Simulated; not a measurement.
# Hg: energies, forces and stress near the listed structure, part 2 of 2

A set of self-consistent runs on Hg under further strains and shifts, distortions that keep the symmetry, other functionals, to map its energy surface near the listed cell.

DFT PBEsol, scalar-relativistic, plane waves, PAW.

## Step 5: The same system, input altered

input.yaml

```yaml
crystal:
  lattice:
    - [3.4614288393, 0.0, 0.0]
    - [-1.7307144197, 2.9976853082, 0.0]
    - [0.0, 0.0, 5.3223182013]
  atoms:
    - { symbol: Hg, position: [0.66666667, 0.33333333, 0.75] }
    - { symbol: Hg, position: [0.33333333, 0.66666667, 0.25] }
basis:
  ecutwfc: 420
kpoints:
  mp_grid: { grid: [12, 12, 8] }
hamiltonian:
  xc: pbesol
  hubbard: { sites: [{ species: Hg, l: p, u_eff: 20.0 }] }
scf:
  occupations: { method: gaussian, width: 0.05 }
  max_iter: 50
output:
  forces: true
  eigenvalues: true
  stress: true
```

On the command line:

```sh
dft run input.yaml --threads 1 --pin off --max-ram 1331MiB --backend cpu --events-out ev --progress --plain --runs-dir out
```

The log of the run:

```text
Warning: RAYON_NUM_THREADS=1 ignored (pool sized by the plan → 1); use --threads N
Hg: projections on atomic orbitals take those of the free atom [Kr 4d10 4f14] 5s2 5p6 5d10 6s2, of charge +0.00 (hamiltonian.pseudopotentials.projection_atoms); the dataset's partial waves leave at most 1.0e-4 of an orbital's norm unspanned inside its sphere
Hg: the file doesn't list 6p, so it is added from the neutral free atom; the dataset's partial waves leave at most 2.0e-4 of an orbital's norm unspanned inside its sphere
Engine: dft, x86_64-unknown-linux-gnu
Pseudopotentials: kind: paw
Pseudopotential: Hg, paw, valence charge 20, recommended cutoff 420 eV (normal), Hg.paw
Functional definition: PBEsol
  exchange = pbesol_x
  correlation = pbesol_c
Crystal: 2 atoms, lattice volume = 55.226 Å³
Basis set: ecut = 420 eV, 1091 PW (Γ), exchange–correlation on 48×48×72 points (8 copies of the dense FFT grid, shifted against one another)
Bands: 24, of which v1, the nominal top of the filled ones, is band 20 counted from 1 (19 counted from 0)
Symmetry: 24 space group operations
Space group: P63/mmc (ITA 194), of the structure as read, at distance tolerance 3.8e-5 Å
k-points: 95 of 1152
Non-local potential: Hg, projectors of the file, l = 0: 3, l = 1: 2, l = 2: 2, l = 3: 1
PAW form: soft (Blöchl's): semilocal exchange-correlation on the pseudo side does not see the compensation charge
PAW frozen core: Hg, regenerated for the run's functional, and the local potential with it (the file was generated under x = pbe(κ = 0.804, μ = 0.2195149727645171), c = pbe(β = 0.06672455060314922))
PAW one-centre angular grid: Hg, 590 points (default); XC on 64 Gauss nodes
Initial density: superposition of atomic densities (chi_scale 0.1, normalization cell)
Initial wavefunctions: pseudopotential atomic-orbital guess
Functional: x = pbesol(κ = 0.804, μ = 0.12345679012345678), c = pbesol(β = 0.046)
iter 1 solved again at ethr=5.99e-4 eV; its pass at ethr=3.10e-3 eV (dr2=2.39e-1 eV) is discarded
SCF iter   1: F=—  HF=-27325.710714 eV  |F-HF|=—  |Δ(HF+E_count)|=         —  Δρ=2.03e-2  dr2=2.40e-1  ethr=5.99e-4  ⟨swp⟩=1.0  Hψ=12465  notcnv=0
preconditioner: auto → Resta (q_TF=auto, 2.585 Å⁻¹)  ε∞=3.2  [insulator: Δε(μ)=8.746 eV  Ē_g=16.469 eV  σ=0.050 eV  W_gap=1.00  n_scr=22 (ndim 8)  ℏωp=24.5 eV  f_vac=0.016  D(μ)=0.00/eV (n_scr^D=0)  ε∞_Penn≈3.2]
SCF iter   2: F=—  HF=-27325.893973 eV  |F-HF|=—  |Δ(HF+E_count)|=   1.83e-1  Δρ=1.09e-2  dr2=6.22e-2  ethr=5.99e-4  ⟨swp⟩=2.6  Hψ=3415  notcnv=0
SCF iter   3: F=—  HF=-27325.995887 eV  |F-HF|=—  |Δ(HF+E_count)|=   1.02e-1  Δρ=1.70e-3  dr2=1.92e-3  ethr=1.55e-4  ⟨swp⟩=3.2  Hψ=4331  notcnv=0
SCF iter   4: F=—  HF=-27325.998809 eV  |F-HF|=—  |Δ(HF+E_count)|=   2.92e-3  Δρ=7.36e-4  dr2=2.49e-4  ethr=4.79e-6  ⟨swp⟩=2.0  Hψ=3923  notcnv=0
SCF iter   5: F=—  HF=-27325.999557 eV  |F-HF|=—  |Δ(HF+E_count)|=   7.48e-4  Δρ=1.79e-4  dr2=1.96e-5  ethr=6.22e-7  ⟨swp⟩=2.0  Hψ=3772  notcnv=0
SCF iter   6: F=—  HF=-27325.999580 eV  |F-HF|=—  |Δ(HF+E_count)|=   2.32e-5  Δρ=2.31e-5  dr2=3.21e-7  ethr=4.89e-8  ⟨swp⟩=2.0  Hψ=3435  notcnv=0
SCF iter   7: F=-27325.999581 eV  HF=-27325.999581 eV  |F-HF|=2.65e-8  |Δ(HF+E_count)|=   3.73e-7  Δρ=5.79e-6  dr2=2.43e-8  ethr=2.50e-10  ⟨swp⟩=6.7  Hψ=9560  notcnv=0
SCF 1 converged in 7 iterations: F = -27325.999581 eV  dr2 = 2.43e-8
SCF converged after 7 iterations
Free energy (F): -27325.999581 eV
Harris-Foulkes:  -27325.999581 eV  (|F-HF|=2.65e-8)
Internal energy: -27325.999581 eV  (E = F + TS)
E sigma→0 (E₀):  -27325.999581 eV
Fermi energy:    16.160555 eV
--- Per-component energies (eV) ---
  E_band       = -835.439979
  E_kinetic    = 1232.844819
  E_local      = -5540.073671  (includes V_loc(G=0)·N_el)
  E_nonlocal   = 154.909999
  E_hartree    = 2373.863770
  E_xc         = -443.193198
  E_vxc        = -529.975558  (∫ρ·V_xc dr)
  E_hubbard    = 5.774826  (on-site DFT+U / exact-exchange correction)
  E_vhub       = 5.463928  (the Hubbard potential's part of the band-sum identity)
  E_paw        = -19609.725349  (= ΣΔE_a)
  E_vpaw       = -906.346246  (= ΣTr[D̂ρ^β])
  E_aug_tail   = 0.001773  (compensation charges beyond the density's cutoff)
  E_ewald      = -5501.059852
  E_core_change = 0.657303  (= ΣΔE_core)
  E_smearing   = -0.000000  (= −TS)
  E_closure    = 0.000000  (closes the sum)
  Σ components = -27325.999581   (vs F -27325.999581, Δ=0.00e0)
--- Forces (eV/Å), atoms counted from 1 ---
  atom   1  Hg     0.00000000     0.00000000    -0.00000000
  atom   2  Hg    -0.00000000    -0.00000000     0.00000000
  max |Σ_I F_I| component: 2.31e-18 eV/Å
--- Stress (GPa, compression-positive) ---
       31.997923       0.000000       0.000000
        0.000000      31.997923       0.000000
        0.000000       0.000000      37.718362
  P = ⅓ Tr σ = 33.9047 GPa (339.047 kbar)
--- Band table (eV; the first three rows and the last of 95) ---
  k-point 0: bands = ["-101.5801", "-101.5795", "-49.9637", "-49.9637", "-49.9634", "-49.9408", "-49.9408", "-49.9255", "4.1705", "5.2955", "6.1109", "6.1109", "6.1776", "6.2397", "6.2397", "6.2629", "6.2629", "6.9143", "6.9143", "10.9158", "20.0853", "24.0124", "25.1300", "26.5748"]
  k-point 1: bands = ["-101.5448", "-101.2125", "-49.9737", "-49.9650", "-49.9629", "-49.9629", "-49.9417", "-49.9417", "5.3500", "6.0629", "6.0629", "6.1604", "6.2157", "6.2157", "6.3106", "6.3411", "6.3411", "6.9093", "6.9093", "10.8359", "20.2022", "24.0515", "25.0397", "26.3122"]
  k-point 2: bands = ["-101.4529", "-101.0656", "-49.9944", "-49.9701", "-49.9605", "-49.9605", "-49.9441", "-49.9441", "5.4935", "6.0118", "6.0118", "6.1098", "6.1555", "6.1555", "6.4781", "6.4781", "6.8866", "6.8866", "8.2347", "10.5934", "20.5974", "23.9900", "24.7912", "25.2362"]
  k-point 94: bands = ["-101.5796", "-101.5796", "-50.0038", "-50.0038", "-49.9953", "-49.9953", "-49.9533", "-49.9533", "5.6218", "5.6218", "6.2523", "6.2523", "6.4954", "6.4954", "6.5025", "6.5025", "6.9087", "6.9087", "11.3449", "11.3449", "22.1345", "22.1345", "23.4972", "23.4972"]
Occupation matrices written to <dir>
```

Run time: 16 s. Hardware: 1 thread of an x86-64 CPU, shared host; peak memory 0.47 GiB.

## Step 6: Checking the result

The program finished normally. It gives a pressure of 34 GPa, far from the sound run.

In the input, hamiltonian.hubbard.sites is [{species: Hg, l: p, u_eff: 20.0}]. The U is far outside the few eV that correlated shells need; it reshapes the shell's occupations.

To undo it: delete hamiltonian.hubbard.sites.

| run | ending | energy change | pressure (GPa) | gap (eV) | force (eV/Å) | cycles | time |
| --- | --- | --- | --- | --- | --- | --- | --- |
| step 4 | converged | 0 | -2.3 | 0.00 | 0.00 | 6 | 8.8 s |
| altered | converged | +4.96 eV/atom (U changed: no physical gain or loss) | 33.9 | 7.85 | 0.00 | 7 | 16 s |

Changing the Hubbard U moves the energy by +4.96 eV/atom, and the pressure goes from -2.3 to 33.9 GPa and a gap of 7.85 eV opens on the mesh. The U term adds an energy of its own, so the shift says nothing about which run is better. U shifts the shell's levels, filled ones down and empty ones up, which widens the gap here. Cost: 7 SCF cycles against 6, 16 s against 8.8 s.

## Step 7: A change within a subgroup

Against the listed cell: strain xx, yy, zz, yz, xz, xy = +1.4, +1.7, +0.1, -0.3, -0.2, +0.3 %; atoms moved by 0.25 Å root mean square, at most 0.25 Å.

input.yaml

```yaml
crystal:
  lattice:
    - [3.5099287924, 0.0105585194, -0.0056773678]
    - [-1.7458204502, 3.0449612531, -0.005675679]
    - [-0.0089995792, -0.0155846371, 5.4911700619]
  atoms:
    - { symbol: Hg, position: [0.6249724169, 0.3750275831, 0.75] }
    - { symbol: Hg, position: [0.3750275831, 0.6249724169, 0.25] }
basis:
  ecutwfc: 420
kpoints:
  mp_grid: { grid: [12, 12, 8] }
hamiltonian:
  xc: pbesol
scf:
  occupations: { method: gaussian, width: 0.05 }
output:
  forces: true
  stress: true
  eigenvalues: true
```

On the command line:

```sh
dft run input.yaml --threads 1 --pin off --max-ram 1331MiB --backend cpu --events-out ev --progress --plain --runs-dir out
```

The log of the run:

```text
Warning: crystal.lattice misses the space group found at crystal.symmetry.tolerance 1.0e-5 in a digit that the deck types, which is why this is a warning: making the lattice exact moves one of its numbers by a whole unit of that number's last typed decimal, or more. The operation that it misses by the most changes a squared length by the fraction 3.32e-6. The run uses the lattice that is a stretch of the typed one, with no rotation, onto the one that keeps every operation to a double's rounding (on a very oblique basis the stretch itself rounds by more); the deck's lattice vector that moved farthest moved by 2.87e-6 Å. To run the lattice as typed, set crystal.symmetry.tolerance under 3.32e-6, the least fraction by which an operation that the lattice misses changes a squared length (the same key also sets how far an atom may lie from its image, so lowering it can lose operations that the atoms keep only within it), or set crystal.symmetry.detect: false (a key that needs symmetry detection or time reversal refuses this as the deck is read). crystal.lattice made exact, in Å and degrees: [[3.509926408081286, 0.010557153933693414, -0.005676522411696255], [-1.745820459832137, 3.0449640007157135, -0.005676524388689715], [-0.008998242118768054, -0.015585409064901133, 5.491170061900216]]. Pasted over the deck's crystal.lattice, beside positions in fractional coordinates, it runs the same cell (given as lengths and angles, that cell in the form's own orientation, a rigid turn of the misfit's size from the one run here, for which a checkpoint.post_process_only pass over this run's state can be refused: where this run relaxes nothing, give such a pass this deck's own crystal.lattice, as typed; behind a relaxation, as crystal.lattice, the state's own cell, identity.cell in its checkpoint.json), and a matrix so pasted ends this notice, except on a very skew basis of the lattice, where the rounding of the pasted numbers themselves can read as a misfit: the cell is then moved again, and that move is told again. The lattice as run is in this notice's lattice.as_run_ang field (Run.prep()["deck_notices"] in Python, the deck_notice line of an events file, deck_notices of dft run --dry-run=json, or deck_notices in record.json in the deck's checkpoint.write directory).
Warning: RAYON_NUM_THREADS=1 ignored (pool sized by the plan → 1); use --threads N
[... 6 set-up lines as earlier in the session ...]
Crystal: 2 atoms, lattice volume = 58.788 Å³
Basis set: ecut = 420 eV, 1117 PW (Γ), exchange–correlation on 48×48×80 points (8 copies of the dense FFT grid, shifted against one another)
Bands: 24, of which v1, the nominal top of the filled ones, is band 20 counted from 1 (19 counted from 0)
Symmetry: 4 space group operations
Space group: C2/c (ITA 15), of the structure as read, at distance tolerance 3.9e-5 Å
k-points: 320 of 1152
[... 7 set-up lines as earlier in the session ...]
SCF iter   1: F=—  HF=-27335.845806 eV  |F-HF|=—  |Δ(HF+E_count)|=         —  Δρ=2.83e-3  dr2=4.42e-3  ethr=1.77e-3  ⟨swp⟩=5.9  Hψ=29591  notcnv=0
preconditioner: auto → Resta (q_TF=auto, 2.559 Å⁻¹)  ε∞=6.3  [insulator: Δε(μ)=0.058 eV  Ē_g=10.263 eV  σ=0.050 eV  W_gap=0.55  n_scr=22 (ndim 8)  ℏωp=23.7 eV  f_vac=0.012  D(μ)=0.14/eV (n_scr^D=0)  ε∞_Penn≈6.3]
SCF iter   2: F=—  HF=-27335.845665 eV  |F-HF|=—  |Δ(HF+E_count)|=   1.41e-4  Δρ=1.23e-3  dr2=6.80e-4  ethr=1.11e-5  ⟨swp⟩=2.1  Hψ=13879  notcnv=0
preconditioner: auto → Kerker (q_TF=auto, 2.559 Å⁻¹)  [metal: Δε(μ)=0.051 eV  Ē_g=10.285 eV  σ=0.050 eV  W_gap=0.49  n_scr=22 (ndim 8)  ℏωp=23.7 eV  f_vac=0.012  D(μ)=0.15/eV (n_scr^D=0)]
SCF iter   3: F=—  HF=-27335.845543 eV  |F-HF|=—  |Δ(HF+E_count)|=   1.22e-4  Δρ=4.06e-4  dr2=7.45e-5  ethr=1.70e-6  ⟨swp⟩=2.0  Hψ=11350  notcnv=0
SCF iter   4: F=—  HF=-27335.845545 eV  |F-HF|=—  |Δ(HF+E_count)|=   1.47e-6  Δρ=7.63e-5  dr2=3.85e-6  ethr=1.86e-7  ⟨swp⟩=2.7  Hψ=11380  notcnv=0
SCF iter   5: F=—  HF=-27335.845545 eV  |F-HF|=—  |Δ(HF+E_count)|=   7.35e-7  Δρ=2.65e-5  dr2=4.63e-7  ethr=9.62e-9  ⟨swp⟩=2.0  Hψ=11520  notcnv=0
SCF iter   6: F=-27335.845545 eV  HF=-27335.845545 eV  |F-HF|=1.55e-9  |Δ(HF+E_count)|=   6.85e-8  Δρ=5.35e-6  dr2=2.03e-8  ethr=2.50e-10  ⟨swp⟩=5.0  Hψ=27697  notcnv=0
SCF 1 converged in 6 iterations: F = -27335.845545 eV  dr2 = 2.03e-8
SCF converged after 6 iterations
Free energy (F): -27335.845545 eV
Harris-Foulkes:  -27335.845545 eV  (|F-HF|=1.55e-9)
Internal energy: -27335.845344 eV  (E = F + TS)
E sigma→0 (E₀):  -27335.845445 eV
Entropy (-TS):   -0.000201 eV (-0.101 meV/atom)
Fermi energy:    10.415069 eV
--- Per-component energies (eV) ---
  E_band       = -916.713823
  E_kinetic    = 1208.532483
  E_local      = -5697.761366  (includes V_loc(G=0)·N_el)
  E_nonlocal   = 153.425766
  E_hartree    = 2416.925923
  E_xc         = -436.616134
  E_vxc        = -521.529593  (∫ρ·V_xc dr)
  E_paw        = -19603.743845  (= ΣΔE_a)
  E_vpaw       = -893.230543  (= ΣTr[D̂ρ^β])
  E_aug_tail   = 0.001795  (compensation charges beyond the density's cutoff)
  E_ewald      = -5377.267268
  E_core_change = 0.657303  (= ΣΔE_core)
  E_smearing   = -0.000201  (= −TS)
  E_closure    = -0.000000  (closes the sum)
  Σ components = -27335.845545   (vs F -27335.845545, Δ=0.00e0)
--- Forces (eV/Å), atoms counted from 1 ---
  atom   1  Hg     0.03777701    -0.02181057     0.00000000
  atom   2  Hg    -0.03777701     0.02181057    -0.00000000
  max |Σ_I F_I| component: 0.00e0 eV/Å
--- Stress (GPa, compression-positive) ---
       -2.690142      -0.214612       0.006164
       -0.214612      -2.937955       0.010677
        0.006164       0.010677      -2.468350
  P = ⅓ Tr σ = -2.6988 GPa (-26.988 kbar)
--- Band table (eV; the first three rows and the last of 320) ---
  k-point 0: bands = ["-103.5980", "-103.5974", "-52.0043", "-51.9846", "-51.9804", "-51.9790", "-51.9790", "-51.9785", "3.2261", "3.8302", "4.2370", "4.3926", "4.4396", "4.4400", "4.4495", "4.6264", "4.7872", "4.8293", "5.1860", "9.2404", "10.1146", "20.5511", "21.8296", "21.8328"]
  k-point 1: bands = ["-103.5980", "-103.5974", "-52.0036", "-51.9853", "-51.9804", "-51.9791", "-51.9790", "-51.9785", "3.3215", "3.8384", "4.2222", "4.3791", "4.4185", "4.4245", "4.4888", "4.6122", "4.8156", "4.8518", "5.1717", "8.1739", "11.3521", "20.6578", "21.8154", "21.8190"]
  k-point 2: bands = ["-103.5979", "-103.5975", "-52.0014", "-51.9873", "-51.9804", "-51.9793", "-51.9789", "-51.9785", "3.5970", "3.8649", "4.1865", "4.3740", "4.3755", "4.3808", "4.5774", "4.5828", "4.8733", "4.8979", "5.1303", "6.9453", "13.0951", "20.9574", "21.3940", "21.7808"]
  k-point 319: bands = ["-103.5976", "-103.5976", "-51.9980", "-51.9980", "-51.9832", "-51.9832", "-51.9809", "-51.9809", "3.7240", "3.7240", "4.0708", "4.0708", "4.6962", "4.6962", "5.0882", "5.0882", "5.2362", "5.2362", "9.4565", "9.4565", "10.3689", "10.3689", "18.4380", "18.4380"]
```

Wall time 31 s (1 thread of an x86-64 CPU, shared host); peak memory 0.58 GiB.

## Step 8: Functional and cell changed: LDA

What differs from the listed cell: strain xx, yy, zz, yz, xz, xy = +2.0, +2.0, +2.0, +0.0, +0.0, +0.0 %.

input.yaml

```yaml
crystal:
  lattice:
    - [3.5310804493, 0.0, 0.0]
    - [-1.7655402246, 3.0580053718, 0.0]
    - [0.0, 0.0, 5.5973541211]
  atoms:
    - { symbol: Hg, position: [0.66666667, 0.33333333, 0.75] }
    - { symbol: Hg, position: [0.33333333, 0.66666667, 0.25] }
basis:
  ecutwfc: 420
kpoints:
  mp_grid: { grid: [12, 12, 8] }
hamiltonian:
  xc: lda
scf:
  occupations: { method: gaussian, width: 0.05 }
output:
  forces: true
  stress: true
  eigenvalues: true
  populations: true
```

On the command line:

```sh
dft run input.yaml --threads 1 --pin off --max-ram 1331MiB --backend cpu --events-out ev --progress --plain --runs-dir out
```

The log of the run:

```text
Warning: RAYON_NUM_THREADS=1 ignored (pool sized by the plan → 1); use --threads N
[... 3 set-up lines as earlier in the session ...]
Functional definition: SPW92
  exchange = slater_x
  correlation = pw_c
Crystal: 2 atoms, lattice volume = 60.441 Å³
Basis set: ecut = 420 eV, 1165 PW (Γ)
Bands: 24, of which v1, the nominal top of the filled ones, is band 20 counted from 1 (19 counted from 0)
[... 1 set-up line as earlier in the session ...]
Space group: P63/mmc (ITA 194), of the structure as read, at distance tolerance 3.9e-5 Å
k-points: 95 of 1152
[... 6 set-up lines as earlier in the session ...]
Functional: x = slater, c = lda
SCF iter   1: F=—  HF=-27044.462342 eV  |F-HF|=—  |Δ(HF+E_count)|=         —  Δρ=4.62e-3  dr2=6.35e-3  ethr=1.77e-3  ⟨swp⟩=5.8  Hψ=8709  notcnv=0
preconditioner: auto → Resta (q_TF=auto, 2.547 Å⁻¹)  ε∞=6.4  [insulator: Δε(μ)=0.067 eV  Ē_g=10.065 eV  σ=0.050 eV  W_gap=0.54  n_scr=22 (ndim 8)  ℏωp=23.4 eV  f_vac=0.016  D(μ)=0.07/eV (n_scr^D=0)  ε∞_Penn≈6.4]
SCF iter   2: F=—  HF=-27044.461380 eV  |F-HF|=—  |Δ(HF+E_count)|=   9.62e-4  Δρ=2.22e-3  dr2=8.04e-4  ethr=1.59e-5  ⟨swp⟩=2.2  Hψ=4039  notcnv=0
SCF iter   3: F=—  HF=-27044.461222 eV  |F-HF|=—  |Δ(HF+E_count)|=   1.58e-4  Δρ=6.22e-4  dr2=6.53e-5  ethr=2.01e-6  ⟨swp⟩=2.4  Hψ=3034  notcnv=0
SCF iter   4: F=—  HF=-27044.461221 eV  |F-HF|=—  |Δ(HF+E_count)|=   1.25e-6  Δρ=6.06e-5  dr2=3.11e-6  ethr=1.63e-7  ⟨swp⟩=1.0  Hψ=2280  notcnv=0
SCF iter   5: F=—  HF=-27044.461222 eV  |F-HF|=—  |Δ(HF+E_count)|=   4.26e-7  Δρ=1.69e-5  dr2=1.56e-7  ethr=7.78e-9  ⟨swp⟩=2.0  Hψ=3413  notcnv=0
SCF iter   6: F=-27044.461222 eV  HF=-27044.461222 eV  |F-HF|=2.04e-10  |Δ(HF+E_count)|=   1.21e-9  Δρ=2.80e-6  dr2=4.80e-9  ethr=2.50e-10  ⟨swp⟩=4.2  Hψ=7790  notcnv=0
SCF 1 converged in 6 iterations: F = -27044.461222 eV  dr2 = 4.80e-9
SCF converged after 6 iterations
Free energy (F): -27044.461222 eV
Harris-Foulkes:  -27044.461222 eV  (|F-HF|=2.04e-10)
Internal energy: -27044.461159 eV  (E = F + TS)
E sigma→0 (E₀):  -27044.461190 eV
Entropy (-TS):   -0.000063 eV (-0.031 meV/atom)
Fermi energy:    9.472155 eV
--- Per-component energies (eV) ---
  E_band       = -940.126054
  E_kinetic    = 1208.984850
  E_local      = -5766.812023  (includes V_loc(G=0)·N_el)
  E_nonlocal   = 162.035273
  E_hartree    = 2439.567116
  E_xc         = -436.217525
  E_vxc        = -521.725914  (∫ρ·V_xc dr)
  E_paw        = -19313.145234  (= ΣΔE_a)
  E_vpaw       = -901.739703  (= ΣTr[D̂ρ^β])
  E_aug_tail   = 0.001703  (compensation charges beyond the density's cutoff)
  E_ewald      = -5340.027504
  E_core_change = 1.152185  (= ΣΔE_core)
  E_smearing   = -0.000063  (= −TS)
  E_closure    = -0.000000  (closes the sum)
  Σ components = -27044.461222   (vs F -27044.461222, Δ=0.00e0)
--- Forces (eV/Å), atoms counted from 1 ---
  atom   1  Hg    -0.00000000     0.00000000     0.00000000
  atom   2  Hg     0.00000000    -0.00000000     0.00000000
  max |Σ_I F_I| component: 9.25e-18 eV/Å
--- Stress (GPa, compression-positive) ---
       -4.221755       0.000000       0.000000
        0.000000      -4.221755       0.000000
        0.000000       0.000000      -4.630907
  P = ⅓ Tr σ = -4.3581 GPa (-43.581 kbar)
--- Band table (eV; the first three rows and the last of 95) ---
  k-point 0: bands = ["-104.2907", "-104.2904", "-52.5885", "-52.5766", "-52.5766", "-52.5762", "-52.5743", "-52.5743", "2.7618", "3.2842", "3.8539", "3.8592", "3.8592", "3.9449", "3.9449", "4.0166", "4.0166", "4.4786", "4.4786", "8.2802", "9.4924", "20.1615", "20.1615", "21.9332"]
  k-point 1: bands = ["-104.2906", "-104.2904", "-52.5880", "-52.5767", "-52.5765", "-52.5765", "-52.5744", "-52.5744", "2.8487", "3.2998", "3.8352", "3.8352", "3.8446", "3.9305", "3.9305", "4.0617", "4.0617", "4.4725", "4.4725", "7.3902", "10.5473", "20.2265", "20.2265", "21.8918"]
  k-point 2: bands = ["-104.2906", "-104.2904", "-52.5867", "-52.5780", "-52.5763", "-52.5763", "-52.5747", "-52.5747", "3.0935", "3.3432", "3.8050", "3.8050", "3.8348", "3.8938", "3.8938", "4.1520", "4.1520", "4.4507", "4.4507", "6.2468", "12.1849", "20.1687", "20.4179", "20.4179"]
  k-point 94: bands = ["-104.2904", "-104.2904", "-52.5846", "-52.5846", "-52.5805", "-52.5805", "-52.5776", "-52.5776", "3.5270", "3.5270", "3.8442", "3.8442", "4.0280", "4.0280", "4.1278", "4.1278", "4.4881", "4.4881", "9.0537", "9.0537", "11.5310", "11.5310", "12.6740", "12.6740"]
--- Löwdin populations: 2 sites ---
  site symbol       q [e]
     0     Hg     19.8813
     1     Hg     19.8813
  spilling = 0.005936 (of n_electrons = 40.000000)
```

Run time: 12 s. Hardware: 1 thread of an x86-64 CPU, shared host; peak memory 0.38 GiB.

By site:

| atom | Löwdin electrons |
| --- | --- |
| Hg1 | 19.88 |
| Hg2 | 19.88 |

The Löwdin counts miss 0.24 of the 40 electrons, which the atomic orbitals do not span, so they are no charges.

## Step 9: Results

What follows sums up all 2 parts.

| step | case | energy (meV/atom) | pressure (GPa) | largest force (eV/Å) | gap on the mesh (eV) |
| --- | --- | --- | --- | --- | --- |
| 2 | a change within the space group | +0.0 | -2.8 | 0.00 | 0.35 |
| 3 | a change within the space group | -63.0 | -2.5 | 0.00 | 0.00 |
| 4 | a change within the space group | -69.5 | -2.3 | 0.00 | 0.00 |
| 7 | a change within a subgroup | -36.7 | -2.7 | 0.04 | 0.00 |
| 8 | functional and cell changed: LDA | n/a | -4.4 | 0.00 | 0.09 |

Energies are counted from step 2, with the smearing taken to zero. Other atoms or functionals have another zero of energy (n/a). A gap of 0.00 means none on the mesh at this level.

**Reading.** The pressure is -2.3 GPa in the smallest cell and -2.8 GPa in the largest; between them shape and moved atoms count too. Among the distorted cells of the listed formula and level the gap runs from none (metal) to 0.35 eV. These runs have no spin-orbit coupling; with Hg it would split and shift bands.
